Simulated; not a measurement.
The system is LiCuAuO2.

```
Au Cu O Li
1.0
     2.83519   -1.65590    0.00000
     2.83519    1.65590    0.00000
    -2.03778    0.00000    7.28757
Au Cu O Li
1 1 2 1
Direct
  0.98375 0.98375 0.94830
  0.53811 0.53811 0.63867
  0.87808 0.87808 0.65117
  0.08049 0.08049 0.22148
  0.42581 0.42581 0.24872
```

The cell comes from a database or a generator and needn't be the stable form of this composition.

* Program: an electronic-structure code
* Task: single point
* Functional: PBE
* Potentials or basis: built-in PAW
* Cutoff: 420 eV (not typed: the program's choice for these potentials)
* k mesh: 9 × 9 × 4
* Occupations: fermi-dirac, width 0.05 eV
* Spin: no spin polarisation

On this cell: pressure -0.3 GPa; largest force 0.301 eV/Å; band gap on the k mesh none (metal or under the smearing width).

The same run follows on a disturbed copy (atoms moved at random, drawn with an rms of 0.05 Å):

```
CELL_PARAMETERS angstrom
2.83519 -1.65590 0.00000
2.83519 1.65590 0.00000
-2.03778 0.00000 7.28757
ATOMIC_POSITIONS crystal
Au 0.98207 0.99035 0.95243
Cu 0.53615 0.53039 0.63521
O 0.88464 0.86994 0.64526
O 0.09356 0.07521 0.22475
Li 0.42916 0.42283 0.24460
```

Q: What does the disturbed cell give?

A: The energy (extrapolated to zero smearing) moves by +7.5 meV/atom; pressure -1.0 GPa; largest force 0.615 eV/Å; band gap on the k mesh none (metal or under the smearing width).

Forces on the atoms (eV/Å):
```
Au   0.018 -0.151 -0.476
Cu   0.233 -0.171  0.118
O   -0.267  0.240  0.499
O   -0.020  0.159 -0.241
Li   0.036 -0.078  0.100
```

Stress tensor (GPa, compression positive):
```
-1.27 -0.22 -0.19
-0.22  0.15  0.01
-0.19  0.01 -1.88
```

Caveats: an odd number of electrons without spin polarisation forces a metal; a magnetic or distorted state may lie lower; the run has no spin polarisation; semilocal functionals often make such compounds metallic where correlation or magnetic order opens a gap, which also shifts bond lengths.

Of two timed runs behind this (PBE single point; inputs of 5 atoms), the shorter needed 9.5 s of wall time and the longer 17 s, on 2 threads of Arm Neoverse V1. Launch command: `dft run input.yaml --threads 2 --pin off --max-ram 5120MiB --backend cpu --events-out ev --progress --plain --runs-dir out`. The hosts were shared, so the times are rough. The program was a development build.
